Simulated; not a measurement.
CdPbS2 under changes of volume

One of the cells (24.251 Å³/atom); the others are scaled copies at fixed shape and fractional positions:

```
CELL_PARAMETERS angstrom
4.09158 0.00000 0.00000
0.00000 4.09158 0.00000
0.00000 0.00000 5.79443
ATOMIC_POSITIONS crystal
Pb 0.50000 0.50000 0.50000
Cd 0.00000 0.00000 0.00000
S 0.50000 0.50000 0.00000
S 0.00000 0.00000 0.50000
```

The cell comes from a database or a generator and needn't be the stable form of this composition.

- Program: an electronic-structure code
- Functional: r2SCAN
- Potentials or basis: all-electron LAPW, scalar-relativistic
- Basis error allowed: 0.002 eV/atom
- k mesh: 7 × 7 × 5
- Occupations: fermi-dirac, width 0.05 eV
- Spin: no spin polarisation

```csv
volume (Å³/atom),energy over the lowest point (meV/atom),pressure (GPa)
22.796,4.53,2.2
23.281,?,?
23.766,0.00,-0.6
24.251,3.68,-1.8
24.736,10.81,-2.9
25.221,21.03,-3.8
25.706,33.99,-4.7
```

**Question.** What does the run at 23.281 Å³/atom give?

**Answer.** Energy over the lowest point 0.15 meV/atom; pressure 0.7 GPa.

Worked out: A Birch-Murnaghan fit of order 3 (a polynomial in V^(-2/3)) to the other rows has its minimum at 23.54 Å³/atom with B0 = V·E''(V) = 65 GPa and B' = 4.3 at fixed shape and positions, which overstates the stiffness. It gives 0.13 meV/atom at 23.281 Å³/atom, against the run's 0.15, and -dE/dV = 0.7 GPa, against 0.7.

Energies are extrapolated to zero smearing.

Cost: 7 timed runs behind this (r2SCAN single point; inputs of 4 atoms) took 12 to 16 s of wall time each (median 13 s), on 2 threads of Arm Neoverse V2. Launch command: `dft run input.yaml --threads 2 --pin off --max-ram 8192MiB --backend cpu --events-out ev --progress --plain --runs-dir out`. The hosts were shared with other jobs. The program was a development build.
